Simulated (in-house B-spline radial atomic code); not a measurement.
**P²⁺: ionisation energy by several methods**

Aim: the ionisation energy of P²⁺ by several methods, each as the difference of two self-consistent energies (P²⁺ and the next ion, [Ne] 3s2).

The numbers are computed with in-house B-spline radial atomic code version 1 (Dirac-Coulomb, several functionals, exact exchange averaged over the configuration; spherical all-electron atom at the radial basis limit), except any that are marked as measured or tabulated.

## 1. What is computed

| Property | Result |
| --- | --- |
| element | phosphorus (Z = 15) |
| charge | +2 |
| electrons | 13 |
| configuration | [Ne] 3s2 3p1 |
| nucleus | Fermi, rms radius 3.189 fm |

Outer shells as boxes (Hund's rule):

[Ne] 3s2 3p1
```
[Ne] core
3s [↑↓]
3p [↑ ][  ][  ]
```

The boxes only draw the filling; these runs are spin-restricted and spherical.

## 2. BHandHLYP

Input settings:

```ini
Z = 15
electrons = 13.0
configuration = [Ne] 3s2 3p1
hamiltonian = dirac
method = bhandhlyp
spin_polarised = False
nucleus = fermi
rms_radius = 3.1889
mass_number = 31
atomic_mass = 30.97376199768
speed_of_light = 137.035999084
exact_exchange = averaged over the configuration
```

Run with:

```bash
> python run_scf.py task.json out
```

task.json lists these runs, among others, and the program works through them in turn.

## 3. CAM-B3LYP

Changes to the settings of step 2:

```diff
@@ -4,3 +4,3 @@
 hamiltonian = dirac
-method = bhandhlyp
+method = camb3lyp
 spin_polarised = False
```

## 4. B3LYP

Changes to the settings of step 3:

```diff
@@ -4,3 +4,3 @@
 hamiltonian = dirac
-method = camb3lyp
+method = b3lyp
 spin_polarised = False
```

## 5. B97-1

Changes to the settings of step 4:

```diff
@@ -4,3 +4,3 @@
 hamiltonian = dirac
-method = b3lyp
+method = b97_1
 spin_polarised = False
```

The tabulated ionisation energy is 30.2026 ± 9e-05 eV (measured; NIST Atomic Spectra Database). What does each method give, and which comes nearest?

The runs gave:

| method | rung | total energy (hartree) | ΔSCF (eV) | with Breit, QED, recoil (eV) | −ε highest (eV) | corrected ΔSCF less tabulated (eV) |
| --- | --- | --- | --- | --- | --- | --- |
| BHandHLYP | global hybrid | -341.0262 | 29.945 | 29.942 | 27.293 (3p3/2) | -0.260 |
| B3LYP | global hybrid | -341.0283 | 29.946 | 29.943 | 25.565 (3p3/2) | -0.260 |
| B97-1 | global hybrid | -340.9772 | 29.797 | 29.794 | 25.524 (3p3/2) | -0.409 |
| CAM-B3LYP | range-separated hybrid | -341.0212 | 30.003 | 30.000 | 27.347 (3p3/2) | -0.203 |

What this shows: The tabulated ionisation energy is 30.2026 ± 9e-05 eV (measured; NIST Atomic Spectra Database). CAM-B3LYP comes nearest (-0.203 eV) and B97-1 is farthest (-0.409 eV, 1.4 %). Open shells are averaged (over orientations, and over spins where the run is restricted), while tables refer to the lowest levels.

**Sources of the measured values.**

NIST Atomic Spectra Database reports: ionisation energy of P²⁺ 30.2026 eV.

Timing: 4 timed runs behind this took 1.3 to 2.1 s of wall time each, on one thread (processor not recorded).
